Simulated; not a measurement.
# NaMnAl: from a guess to a relaxed structure, part 2 of 4

Aim: relax a trial structure of NaMnAl and see where it ends.

DFT PBE, scalar-relativistic, plane waves, PAW. The steps go on from the part before.

**3. Rough relaxation on the coarse mesh**

Contents of input.yaml:

```yaml
crystal:
  lattice:
    - [4.32939042, 0.0, 0.0]
    - [-2.16469521, 3.74936209, 0.0]
    - [0.0, 0.0, 2.84794968]
  atoms:
    - { symbol: Na, position: [0.0, 0.0, 0.0] }
    - { symbol: Mn, position: [0.33333333, 0.66666667, 0.5], spin: 4.0 }
    - { symbol: Al, position: [0.66666667, 0.33333333, 0.0] }
basis:
  ecutwfc: 420
kpoints:
  mp_grid: { grid: [6, 6, 6] }
hamiltonian:
  xc: pbe
scf:
  occupations: { method: gaussian, width: 0.1 }
  lower_state_search: "off"
output:
  forces: true
  stress: true
  eigenvalues: true
  populations: true
magnetization:
  spin_polarized: true
relax:
  adjacent_minimum: "off"
  f_tol: 0.04
  max_steps: 70
  cell: { stress_tol: 0.4 }
```

The run is started by

```sh
$ dft run input.yaml --threads 1 --pin off --max-ram 2560MiB --backend cpu --events-out ev --progress --plain --runs-dir out
```

The log of the run:

```text
Warning: RAYON_NUM_THREADS=1 ignored (pool sized by the plan → 1); use --threads N
Engine: dft, aarch64-unknown-linux-gnu
Pseudopotentials: kind: paw
Pseudopotential: Na, paw, valence charge 9, recommended cutoff 420 eV (normal), Na.paw
Pseudopotential: Mn, paw, valence charge 15, recommended cutoff 420 eV (normal), Mn.paw
Pseudopotential: Al, paw, valence charge 3, recommended cutoff 420 eV (normal), Al.paw
Functional definition: PBE
  parameter kappa = 0.804
  parameter beta = 0.06672455060314922
  exchange = pbe_x(kappa = kappa, mu = beta*pi^2/3)
  correlation = pbe_c(beta = beta)
Crystal: 3 atoms, lattice volume = 46.229 Å³
Basis set: ecut = 420 eV, 915 PW (Γ), exchange–correlation on 60×60×40 points (8 copies of the dense FFT grid, shifted against one another)
Bands: 20, of which v1, the nominal top of the filled ones, is band 14 counted from 1 (13 counted from 0)
Symmetry: 12 space group operations
Space group: P-6m2 (ITA 187), of the structure as read, at distance tolerance 3.6e-5 Å
Magnetic group: BNS 187.209 (UNI 1439), of the structure as read, at distance tolerance 3.6e-5 Å
k-points: 28 of 216 (time reversal used)
Non-local potential: Na, projectors of the file, l = 0: 3, l = 1: 2, l = 2: 1
Non-local potential: Mn, projectors of the file, l = 0: 3, l = 1: 2, l = 2: 3, l = 3: 1
Non-local potential: Al, projectors of the file, l = 0: 2, l = 1: 2, l = 2: 1
PAW form: soft (Blöchl's): semilocal exchange-correlation on the pseudo side does not see the compensation charge
PAW one-centre angular grid: Na, 110 points (default); XC on 64 Gauss nodes
PAW one-centre angular grid: Mn, 590 points (default); XC on 64 Gauss nodes
PAW one-centre angular grid: Al, 110 points (default); XC on 64 Gauss nodes
Initial density: superposition of atomic densities (chi_scale 0.1, normalization cell, long waves kept (reshape's long-wave potential 0.00 eV rms))
Starting moments: Σ|m| = 4 μB on 1 of 3 sites
Initial wavefunctions: pseudopotential atomic-orbital guess
Functional: x = pbe(κ = 0.804, μ = 0.2195149727645171), c = pbe(β = 0.06672455060314922)
iter 1 solved again at ethr=1.68e-3 eV; its pass at ethr=3.10e-3 eV (dr2=4.53e-1 eV) is discarded
SCF iter   1: F=—  HF=-5920.910803 eV  |F-HF|=—  |Δ(HF+E_count)|=         —  Δρ=3.07e-2 (↑3.07e-2 ↓2.03e-2)  dr2=4.54e-1  dr2_m=1.88e-1  M=3.312 μB ∫|m|=3.784 μB  β_m=0.30  ethr=1.68e-3  ⟨swp⟩=1.0  Hψ=6203  notcnv=0
Mixer restart at iter 1: flushing history
preconditioner: auto → none  [metal: Δε(μ)=0.093 eV  Ē_g=6.798 eV  σ=0.100 eV  W_gap=0.46  n_scr=8 (ndim 8)  ℏωp=18.1 eV  f_vac=0.000  D(μ)=1.44/eV (n_scr^D=8)  sad-step TF]
spin-set hold released at iteration 1 (the charge has settled, or the pull on large starting moments outlasts its swing): the magnetisation degrees of freedom join the quasi-Newton model from the next iteration; the mixer history was flushed
SCF iter   2: F=—  HF=-5920.911267 eV  |F-HF|=—  |Δ(HF+E_count)|=   4.63e-4  Δρ=2.08e-2 (↑1.50e-2 ↓2.08e-2)  dr2=2.86e-1  dr2_m=1.01e-1  M=3.238 μB ∫|m|=3.757 μB  β_m=0.53  ethr=1.68e-3  ⟨swp⟩=2.0  Hψ=1482  notcnv=0
SCF iter   3: F=—  HF=-5920.930780 eV  |F-HF|=—  |Δ(HF+E_count)|=   1.95e-2  Δρ=2.35e-2 (↑2.35e-2 ↓9.43e-3)  dr2=5.02e-1  dr2_m=3.25e-2  M=3.240 μB ∫|m|=3.800 μB  β_m=0.50  ethr=1.06e-3  ⟨swp⟩=2.3  Hψ=1899  notcnv=0  defer=15
SCF iter   4: F=—  HF=-5920.883609 eV  |F-HF|=—  |Δ(HF+E_count)|=   4.72e-2  Δρ=2.42e-3 (↑2.42e-3 ↓2.37e-3)  dr2=7.66e-3  dr2_m=1.04e-4  M=3.166 μB ∫|m|=3.778 μB  β_m=0.57  ethr=1.06e-3  ⟨swp⟩=2.0  Hψ=1748  notcnv=0  defer=88
SCF iter   5: F=—  HF=-5920.883820 eV  |F-HF|=—  |Δ(HF+E_count)|=   2.11e-4  Δρ=8.80e-4 (↑6.74e-4 ↓8.80e-4)  dr2=7.97e-4  dr2_m=3.40e-5  M=3.166 μB ∫|m|=3.785 μB  β_m=0.73  ethr=2.84e-5  ⟨swp⟩=2.0  Hψ=1535  notcnv=0  defer=88
SCF iter   6: F=—  HF=-5920.883970 eV  |F-HF|=—  |Δ(HF+E_count)|=   1.50e-4  Δρ=1.45e-4 (↑6.91e-5 ↓1.45e-4)  dr2=3.94e-6  dr2_m=4.34e-6  M=3.166 μB ∫|m|=3.789 μB  β_m=0.80  ethr=2.95e-6  ⟨swp⟩=2.0  Hψ=1245  notcnv=0  defer=88
SCF iter   7: F=—  HF=-5920.883978 eV  |F-HF|=—  |Δ(HF+E_count)|=   8.22e-6  Δρ=6.49e-5 (↑6.49e-5 ↓4.41e-5)  dr2=7.48e-7  dr2_m=1.03e-6  M=3.165 μB ∫|m|=3.789 μB  β_m=0.81  ethr=1.46e-8  ⟨swp⟩=2.3  Hψ=1765  notcnv=0  defer=88
SCF iter   8: F=—  HF=-5920.883979 eV  |F-HF|=—  |Δ(HF+E_count)|=   1.64e-6  Δρ=2.41e-5 (↑2.41e-5 ↓2.02e-5)  dr2=2.13e-7  dr2_m=1.63e-7  M=3.165 μB ∫|m|=3.789 μB  β_m=0.90  ethr=2.77e-9  ⟨swp⟩=2.0  Hψ=1739  notcnv=0  defer=88
SCF iter   9: F=-5920.883980 eV  HF=-5920.883980 eV  |F-HF|=8.67e-10  |Δ(HF+E_count)|=   3.63e-7  Δρ=3.78e-6 (↑3.31e-6 ↓3.78e-6)  dr2=3.51e-9  dr2_m=3.84e-9  M=3.165 μB ∫|m|=3.789 μB  ethr=3.70e-10  ⟨swp⟩=7.5  Hψ=5192  notcnv=0
SCF 1 converged in 9 iterations: F = -5920.883980 eV  dr2 = 3.51e-9
relax step   1: F+E_penalty+E_count = -5920.88397986 eV  Δ(F+E_penalty+E_count) = +0.000e0 eV  max|allowed force component| = 3.084e-18 eV/Å  Δτ_max = 0.0000 Å  P = +10.721 GPa  Ω = 46.229 Å³  (9 SCF iters, dr2 threshold 1.00e-7 eV, accepted)
Crystal: 3 atoms, lattice volume = 49.373 Å³
Basis set: ecut = 420 eV, 951 PW (Γ), exchange–correlation on 60×60×40 points (8 copies of the dense FFT grid, shifted against one another)
Initial density: handed on by an earlier stage of this run
Starting moments: Σ|m| = 4 μB on 1 of 3 sites; this step starts from the density that it was given
Initial wavefunctions: those handed on with the density
iter 1 solved again at ethr=4.20e-5 eV; its pass at ethr=3.10e-3 eV (dr2=1.13e-2 eV) is discarded
SCF iter   1: F=—  HF=-5921.261570 eV  |F-HF|=—  |Δ(HF+E_count)|=         —  Δρ=7.15e-3 (↑6.64e-3 ↓7.15e-3)  dr2=1.13e-2  dr2_m=1.99e-2  M=3.283 μB ∫|m|=3.906 μB  β_m=0.30  ethr=4.20e-5  ⟨swp⟩=2.0  Hψ=7685  notcnv=0
preconditioner: auto → none  [metal: Δε(μ)=0.011 eV  Ē_g=6.409 eV  σ=0.100 eV  W_gap=0.06  n_scr=8 (ndim 8)  ℏωp=17.5 eV  f_vac=0.000  D(μ)=1.99/eV (n_scr^D=8)]
SCF iter   2: F=—  HF=-5921.262682 eV  |F-HF|=—  |Δ(HF+E_count)|=   1.11e-3  Δρ=6.84e-3 (↑6.84e-3 ↓3.75e-3)  dr2=8.48e-3  dr2_m=1.13e-2  M=3.280 μB ∫|m|=3.901 μB  β_m=0.50  ethr=4.20e-5  ⟨swp⟩=1.7  Hψ=1258  notcnv=0
SCF iter   3: F=—  HF=-5921.268308 eV  |F-HF|=—  |Δ(HF+E_count)|=   5.63e-3  Δρ=6.85e-3 (↑2.38e-3 ↓6.85e-3)  dr2=4.08e-2  dr2_m=3.96e-3  M=3.322 μB ∫|m|=3.928 μB  β_m=0.46  ethr=3.14e-5  ⟨swp⟩=2.1  Hψ=2174  notcnv=0
SCF iter   4: F=—  HF=-5921.265081 eV  |F-HF|=—  |Δ(HF+E_count)|=   3.23e-3  Δρ=1.22e-3 (↑9.96e-4 ↓1.22e-3)  dr2=8.45e-5  dr2_m=5.31e-4  M=3.329 μB ∫|m|=3.928 μB  β_m=0.64  ethr=3.14e-5  ⟨swp⟩=2.1  Hψ=1795  notcnv=0  defer=1
SCF iter   5: F=—  HF=-5921.265360 eV  |F-HF|=—  |Δ(HF+E_count)|=   2.79e-4  Δρ=4.30e-4 (↑4.06e-4 ↓4.30e-4)  dr2=2.02e-5  dr2_m=7.33e-5  M=3.348 μB ∫|m|=3.941 μB  β_m=0.82  ethr=3.13e-7  ⟨swp⟩=2.0  Hψ=1898  notcnv=0  defer=1
SCF iter   6: F=—  HF=-5921.265435 eV  |F-HF|=—  |Δ(HF+E_count)|=   7.56e-5  Δρ=2.36e-4 (↑1.26e-4 ↓2.36e-4)  dr2=1.18e-5  dr2_m=1.38e-5  M=3.355 μB ∫|m|=3.948 μB  β_m=0.86  ethr=7.49e-8  ⟨swp⟩=2.0  Hψ=1854  notcnv=0  defer=1
SCF iter   7: F=—  HF=-5921.265446 eV  |F-HF|=—  |Δ(HF+E_count)|=   1.04e-5  Δρ=3.80e-5 (↑3.46e-5 ↓3.80e-5)  dr2=1.01e-6  dr2_m=3.64e-7  M=3.358 μB ∫|m|=3.950 μB  β_m=0.83  ethr=4.38e-8  ⟨swp⟩=2.1  Hψ=1656  notcnv=0  defer=1
iter 8 did not close the SCF: its close was put off until two iterations running show no level that it waits for move by more than its bar (scf_convergence_deferred on its scf_iter line)
SCF iter   8: F=-5921.265446 eV  HF=-5921.265446 eV  |F-HF|=1.52e-7  |Δ(HF+E_count)|=   3.18e-7  Δρ=2.16e-5 (↑2.16e-5 ↓1.24e-5)  dr2=2.06e-7  dr2_m=7.11e-8  M=3.359 μB ∫|m|=3.951 μB  β_m=0.79  ethr=1.11e-9  ⟨swp⟩=7.5  Hψ=6091  notcnv=0
iter 9 did not close the SCF: its close was put off until two iterations running show no level that it waits for move by more than its bar (scf_convergence_deferred on its scf_iter line)
SCF iter   9: F=-5921.265446 eV  HF=-5921.265446 eV  |F-HF|=8.74e-10  |Δ(HF+E_count)|=   2.24e-8  Δρ=2.37e-6 (↑1.91e-6 ↓2.37e-6)  dr2=2.38e-9  dr2_m=1.26e-9  M=3.360 μB ∫|m|=3.951 μB  β_m=0.83  ethr=7.63e-10  ⟨swp⟩=3.1  Hψ=4346  notcnv=0
SCF iter  10: F=-5921.265446 eV  HF=-5921.265446 eV  |F-HF|=1.51e-10  |Δ(HF+E_count)|=   3.70e-9  Δρ=7.85e-7 (↑7.85e-7 ↓6.39e-7)  dr2=4.85e-10  dr2_m=9.50e-11  M=3.360 μB ∫|m|=3.951 μB  ethr=8.80e-12  ⟨swp⟩=2.1  Hψ=3534  notcnv=0
SCF 2 converged in 10 iterations: F = -5921.265446 eV  dr2 = 4.85e-10
relax step   2: F+E_penalty+E_count = -5921.26544606 eV  Δ(F+E_penalty+E_count) = -3.815e-1 eV  max|allowed force component| = 1.913e-17 eV/Å  Δτ_max = 0.0000 Å  P = +5.287 GPa  Ω = 49.373 Å³  energy of the carried Pulay correction = -8.937e-4 eV  (10 SCF iters, dr2 threshold 3.00e-7 eV, accepted)
Crystal: 3 atoms, lattice volume = 52.663 Å³
Basis set: ecut = 420 eV, 1023 PW (Γ), exchange–correlation on 60×60×40 points (8 copies of the dense FFT grid, shifted against one another)
iter 1 solved again at ethr=4.15e-5 eV; its pass at ethr=3.10e-3 eV (dr2=1.12e-2 eV) is discarded
SCF iter   1: F=—  HF=-5921.390534 eV  |F-HF|=—  |Δ(HF+E_count)|=         —  Δρ=9.11e-3 (↑9.11e-3 ↓6.65e-3)  dr2=1.07e-2  dr2_m=2.86e-2  M=3.564 μB ∫|m|=4.071 μB  β_m=0.30  ethr=4.15e-5  ⟨swp⟩=2.1  Hψ=8100  notcnv=0
preconditioner: auto → none  [metal: Δε(μ)=0.009 eV  Ē_g=6.220 eV  σ=0.100 eV  W_gap=0.05  n_scr=8 (ndim 8)  ℏωp=17.0 eV  f_vac=0.000  D(μ)=2.58/eV (n_scr^D=26)]
SCF iter   2: F=—  HF=-5921.392048 eV  |F-HF|=—  |Δ(HF+E_count)|=   1.51e-3  Δρ=5.88e-3 (↑5.67e-3 ↓5.88e-3)  dr2=4.14e-3  dr2_m=1.57e-2  M=3.582 μB ∫|m|=4.079 μB  β_m=0.62  ethr=3.96e-5  ⟨swp⟩=2.2  Hψ=1528  notcnv=0
SCF iter   3: F=—  HF=-5921.418343 eV  |F-HF|=—  |Δ(HF+E_count)|=   2.63e-2  Δρ=9.71e-3 (↑9.71e-3 ↓7.61e-3)  dr2=1.79e-1  dr2_m=1.13e-3  M=3.579 μB ∫|m|=4.035 μB  β_m=0.39  ethr=1.53e-5  ⟨swp⟩=3.0  Hψ=2582  notcnv=0  recentre
SCF iter   4: F=—  HF=-5921.396767 eV  |F-HF|=—  |Δ(HF+E_count)|=   2.16e-2  Δρ=1.73e-3 (↑6.52e-4 ↓1.73e-3)  dr2=7.41e-4  dr2_m=6.09e-4  M=3.631 μB ∫|m|=4.090 μB  β_m=0.54  ethr=1.53e-5  ⟨swp⟩=3.0  Hψ=2779  notcnv=0  defer=25
SCF iter   5: F=—  HF=-5921.396971 eV  |F-HF|=—  |Δ(HF+E_count)|=   2.04e-4  Δρ=2.60e-4 (↑2.40e-4 ↓2.60e-4)  dr2=5.36e-5  dr2_m=1.69e-5  M=3.651 μB ∫|m|=4.095 μB  β_m=0.63  ethr=2.74e-6  ⟨swp⟩=2.7  Hψ=1958  notcnv=0  defer=25
SCF iter   6: F=—  HF=-5921.396964 eV  |F-HF|=—  |Δ(HF+E_count)|=   6.90e-6  Δρ=9.27e-5 (↑6.62e-5 ↓9.27e-5)  dr2=5.00e-6  dr2_m=1.80e-6  M=3.648 μB ∫|m|=4.094 μB  β_m=0.68  ethr=1.99e-7  ⟨swp⟩=2.1  Hψ=1736  notcnv=0  defer=25
SCF iter   7: F=-5921.396965 eV  HF=-5921.396965 eV  |F-HF|=9.83e-8  |Δ(HF+E_count)|=   5.12e-7  Δρ=1.63e-5 (↑1.63e-5 ↓1.45e-5)  dr2=3.42e-8  dr2_m=9.90e-8  M=3.649 μB ∫|m|=4.094 μB  ethr=1.11e-9  ⟨swp⟩=7.0  Hψ=6508  notcnv=0
SCF 3 converged in 7 iterations: F = -5921.396965 eV  dr2 = 3.42e-8
relax step   3: F+E_penalty+E_count = -5921.39696463 eV  Δ(F+E_penalty+E_count) = -1.315e-1 eV  max|allowed force component| = 7.199e-17 eV/Å  Δτ_max = 0.0000 Å  P = +1.823 GPa  Ω = 52.663 Å³  energy of the carried Pulay correction = -1.774e-3 eV  (7 SCF iters, dr2 threshold 3.00e-7 eV, accepted)
[... 13 lines left out ...]
relax step   4: F+E_penalty+E_count = -5921.41147881 eV  Δ(F+E_penalty+E_count) = -1.451e-2 eV  max|allowed force component| = 3.652e-17 eV/Å  Δτ_max = 0.0000 Å  P = -1.148 GPa  Ω = 55.818 Å³  energy of the carried Pulay correction = -2.564e-3 eV  (8 SCF iters, dr2 threshold 3.00e-7 eV, accepted)
[... 12 lines left out ...]
relax step   5: F+E_penalty+E_count = -5921.41924387 eV  Δ(F+E_penalty+E_count) = -7.765e-3 eV  max|allowed force component| = 8.288e-18 eV/Å  Δτ_max = 0.0000 Å  P = -0.034 GPa  Ω = 54.577 Å³  energy of the carried Pulay correction = -2.258e-3 eV  (7 SCF iters, dr2 threshold 3.00e-7 eV, accepted)
[... 12 lines left out ...]
relax step   6: F+E_penalty+E_count = -5921.43050611 eV  Δ(F+E_penalty+E_count) = -1.126e-2 eV  max|allowed force component| = 1.031e-17 eV/Å  Δτ_max = 0.0000 Å  P = +0.319 GPa  Ω = 54.577 Å³  stress off target by 4.80e-1 GPa  SCF on the basis re-selected at this cell (its energy is not comparable with the rows above)  (7 SCF iters)
[... 11 lines left out ...]
relax step   7: F+E_penalty+E_count = -5921.43108984 eV  Δ(F+E_penalty+E_count) = -5.837e-4 eV  max|allowed force component| = 1.850e-17 eV/Å  Δτ_max = 0.0000 Å  P = +0.041 GPa  Ω = 54.919 Å³  energy of the carried Pulay correction = -8.087e-5 eV  (5 SCF iters, dr2 threshold 3.00e-7 eV, accepted)
iter 1 solved again at ethr=2.87e-8 eV; its pass at ethr=3.10e-3 eV (dr2=7.74e-6 eV) is discarded
SCF iter   1: F=—  HF=-5921.431092 eV  |F-HF|=—  |Δ(HF+E_count)|=         —  Δρ=7.88e-5 (↑7.52e-5 ↓7.88e-5)  dr2=4.42e-7  dr2_m=1.36e-7  M=3.724 μB ∫|m|=4.127 μB  β_m=0.30  ethr=2.87e-8  ⟨swp⟩=3.0  Hψ=8158  notcnv=0
preconditioner: auto → none  [metal: Δε(μ)=0.015 eV  Ē_g=6.130 eV  σ=0.100 eV  W_gap=0.09  n_scr=8 (ndim 8)  ℏωp=16.6 eV  f_vac=0.000  D(μ)=2.63/eV (n_scr^D=26)]
SCF iter   2: F=—  HF=-5921.431131 eV  |F-HF|=—  |Δ(HF+E_count)|=   3.92e-5  Δρ=5.61e-5 (↑5.31e-5 ↓5.61e-5)  dr2=2.52e-7  dr2_m=8.96e-8  M=3.724 μB ∫|m|=4.127 μB  β_m=0.49  ethr=1.64e-9  ⟨swp⟩=2.0  Hψ=1334  notcnv=0
SCF iter   3: F=—  HF=-5921.431160 eV  |F-HF|=—  |Δ(HF+E_count)|=   2.92e-5  Δρ=3.59e-5 (↑3.00e-5 ↓3.59e-5)  dr2=5.74e-7  dr2_m=6.26e-8  M=3.724 μB ∫|m|=4.127 μB  β_m=0.50  ethr=9.33e-10  ⟨swp⟩=2.2  Hψ=1535  notcnv=0
SCF iter   4: F=—  HF=-5921.431171 eV  |F-HF|=—  |Δ(HF+E_count)|=   1.06e-5  Δρ=8.57e-6 (↑4.30e-6 ↓8.57e-6)  dr2=9.52e-9  dr2_m=1.16e-8  M=3.724 μB ∫|m|=4.127 μB  β_m=0.60  ethr=9.33e-10  ⟨swp⟩=2.0  Hψ=1544  notcnv=0
SCF iter   5: F=—  HF=-5921.431170 eV  |F-HF|=—  |Δ(HF+E_count)|=   4.62e-7  Δρ=5.78e-6 (↑4.42e-6 ↓5.78e-6)  dr2=4.42e-9  dr2_m=2.97e-9  M=3.724 μB ∫|m|=4.127 μB  β_m=0.77  ethr=3.53e-11  ⟨swp⟩=2.0  Hψ=1875  notcnv=0
SCF iter   6: F=-5921.431170 eV  HF=-5921.431170 eV  |F-HF|=4.99e-9  |Δ(HF+E_count)|=   2.68e-7  Δρ=7.49e-7 (↑7.49e-7 ↓7.21e-7)  dr2=6.01e-10  dr2_m=4.50e-11  M=3.724 μB ∫|m|=4.127 μB  ethr=7.11e-12  ⟨swp⟩=2.2  Hψ=3976  notcnv=0
SCF 8 converged in 6 iterations: F = -5921.431170 eV  dr2 = 6.01e-10
relax step   8: F+E_penalty+E_count = -5921.43117048 eV  Δ(F+E_penalty+E_count) = -8.064e-5 eV  max|allowed force component| = 1.932e-17 eV/Å  Δτ_max = 0.0000 Å  P = +0.038 GPa  Ω = 54.919 Å³  stress off target by 5.48e-2 GPa  SCF on the basis re-selected at this cell (its energy is not comparable with the rows above)  (6 SCF iters)
basis re-selected at this cell: Δ(F+E_penalty+E_count) = -8.064e-5 eV, ΔP = -0.003 GPa vs the last step (what re-selecting the basis moved, of the pressure what is left beyond the Pulay correction that the steps carried, after the strain that the cell walked since its last selection, with what the two solves' SCF thresholds leave and, on support functions, any second-order correction that the steps lacked; it is no measure of the basis error at this ecutwfc). This SCF's stress stands 5.48e-2 GPa from its target on what of the cell is left free (relax.cell.stress_tol is 4.00e-1 GPa) and its largest allowed force component is 1.93e-17 eV/Å (relax.f_tol is 4.00e-2 eV/Å): within both
SCF converged after 6 iterations
Magnetization: 3.7235 μB (15.3618 up, 11.6382 down)
Absolute magnetization: 4.1282 μB (∫|ρ↑−ρ↓|, with the PAW one-centre terms)
Spin contamination: 0.2028 ħ² per cell (⟨S²⟩ above its minimum at these occupations)
Per-site moments (μB) at R_I (Å): [(-0.01672159110854802, 1.1151959543804917), (3.659440169289186, 1.1151959543804917), (-0.08119368192907697, 1.1151959543804917)]
Free energy (F): -5921.431170 eV
Harris-Foulkes:  -5921.431170 eV  (|F-HF|=4.99e-9)
Internal energy: -5921.418024 eV  (E = F + TS)
E sigma→0 (E₀):  -5921.424597 eV
Entropy (-TS):   -0.013147 eV (-4.382 meV/atom)
Fermi energy:    7.838443 eV
--- Per-component energies (eV) ---
  E_band       = -512.404160
  E_kinetic    = 443.159672
  E_local      = -3937.114319  (includes V_loc(G=0)·N_el)
  E_nonlocal   = 375.293339
  E_hartree    = 1588.072017
  E_xc         = -189.415197
  E_vxc        = -220.535832  (∫ρ·V_xc dr)
  E_paw        = -2035.243214  (= ΣΔE_a)
  E_vpaw       = -349.352074  (= ΣTr[D̂ρ^β])
  E_aug_tail   = -0.000033  (compensation charges beyond the density's cutoff)
  E_ewald      = -2166.170288
  E_smearing   = -0.013147  (= −TS)
  E_closure    = 0.000000  (closes the sum)
  Σ components = -5921.431170   (vs F -5921.431170, Δ=0.00e0)
--- Forces (eV/Å), atoms counted from 1 ---
  atom   1  Na     0.00000000     0.00000000     0.00000000
  atom   2  Mn    -0.00000000    -0.00000000     0.00000000
  atom   3  Al    -0.00000000    -0.00000000    -0.00000000
  max |Σ_I F_I| component: 1.01e-17 eV/Å
--- Stress (GPa, compression-positive) ---
        0.054782       0.000000       0.000000
       -0.000000       0.054782       0.000000
        0.000000       0.000000       0.004466
  P = ⅓ Tr σ = 0.0380 GPa (0.380 kbar)
--- Band table (eV; the first three rows and the last of 56) ---
  k-point 0 ↑: bands = ["-73.0964", "-44.5101", "-41.9637", "-41.9637", "-41.5147", "-16.4248", "-16.4248", "-16.3298", "-0.1031", "4.6060", "4.7772", "4.7772", "6.4634", "6.4634", "7.9825", "7.9825", "8.4873", "10.2462", "10.2462", "13.2222"]
  k-point 1 ↑: bands = ["-73.0923", "-44.5009", "-41.9599", "-41.9599", "-41.5546", "-16.4197", "-16.4123", "-16.4123", "0.4761", "4.9457", "4.9457", "5.0754", "5.9012", "5.9012", "8.7521", "8.7521", "8.9120", "10.7616", "10.7616", "13.5240"]
  k-point 2 ↑: bands = ["-73.0841", "-44.4823", "-41.9522", "-41.9522", "-41.6341", "-16.5964", "-16.3873", "-16.3873", "2.1437", "5.1646", "5.1646", "5.3502", "5.3502", "5.9150", "9.2556", "10.2729", "10.2729", "10.6786", "12.2823", "12.2823"]
  k-point 27 ↓: bands = ["-69.1574", "-44.4799", "-38.0141", "-38.0141", "-38.0037", "-16.6885", "-16.3895", "-16.3887", "5.6232", "5.8054", "6.8699", "8.0990", "8.4712", "8.9327", "9.5053", "9.5268", "9.9452", "11.8124", "12.1381", "14.9329"]
--- Relaxed structure (6 steps of the walk, 6 accepted, 2 SCFs on fresh bases) ---
  F+E_penalty+E_count = -5921.43117048 eV   max|allowed force component| = 1.932e-17 eV/Å   (the final SCF, on the basis selected at the relaxed cell)
  cell:  # Å, volume = 54.9191 Å³
    - [4.843205359310949, 2.8522458692674193e-17, -5.444419671210785e-18]
    - [-2.4216026796554746, 4.194338876908222, 2.7222098356053927e-18]
    - [-3.581435663966643e-18, 6.78689092056365e-50, 2.703505343952707]
  atoms:
    - { symbol: Na, position: [-9.19308430613798e-34, 3.881052389229993e-34, 1.7704637219972948e-34] }
    - { symbol: Mn, position: [0.33333333333333337, 0.6666666666666667, 0.5] }
    - { symbol: Al, position: [0.6666666666666667, 0.33333333333333337, 0.0] }
--- Löwdin populations: 3 sites ---
  site symbol       q [e]    m [muB]
     0     Na      8.4377    -0.0220
     1     Mn     14.4178     3.9404
     2     Al      3.9458    -0.2247
  spilling = 0.007356 (of n_electrons = 27.000000)
```

It took 59 s on 1 thread of Arm Neoverse V1, shared host; peak memory 0.36 GiB.

The steps of the relaxation:

| step | E - E(step 1) (eV/cell) | largest force component (eV/Å) | pressure (GPa) | volume (Å³) |
| --- | --- | --- | --- | --- |
| 1 | 0.0000 | 0.0000 | 10.72 | 46.23 |
| 2 | -0.3815 | 0.0000 | 5.29 | 49.37 |
| 3 | -0.5130 | 0.0000 | 1.82 | 52.66 |
| 4 | -0.5275 | 0.0000 | -1.15 | 55.82 |
| 5 | -0.5353 | 0.0000 | -0.03 | 54.58 |
| 6 | -0.5465 | 0.0000 | 0.32 | 54.58 |
| 7 | -0.5471 | 0.0000 | 0.04 | 54.92 |
| 8 | -0.5472 | 0.0000 | 0.04 | 54.92 |

Step 1 is the start. Steps 6, 8 each repeat the geometry before them on a plane-wave basis chosen anew, so the energy can jump there without any move.

|  | before | after | change |
| --- | --- | --- | --- |
| a (Å) | 4.329 | 4.843 | +11.9 % |
| b (Å) | 4.329 | 4.843 | +11.9 % |
| c (Å) | 2.848 | 2.704 | -5.1 % |
| volume (Å³/atom) | 15.41 | 18.31 | +18.8 % |
| shortest distance (Å) | 2.500 | 2.704 | +8.2 % |
| space group (0.01 Å) | P-6m2 | P-6m2 | same |

Forces and stress were held to the start's 12 operations: a distortion of lower symmetry was not tested.

Site by site:

```
atom  moment in the atom's sphere (μB)  Löwdin electrons
 Na1                             -0.02              8.44
 Mn2                              3.66             14.42
 Al3                             -0.08              3.95
```

The Löwdin counts miss 0.20 of the 27 electrons, which the atomic orbitals do not span, so they are no charges.

(Continued in part 3 of 4.)
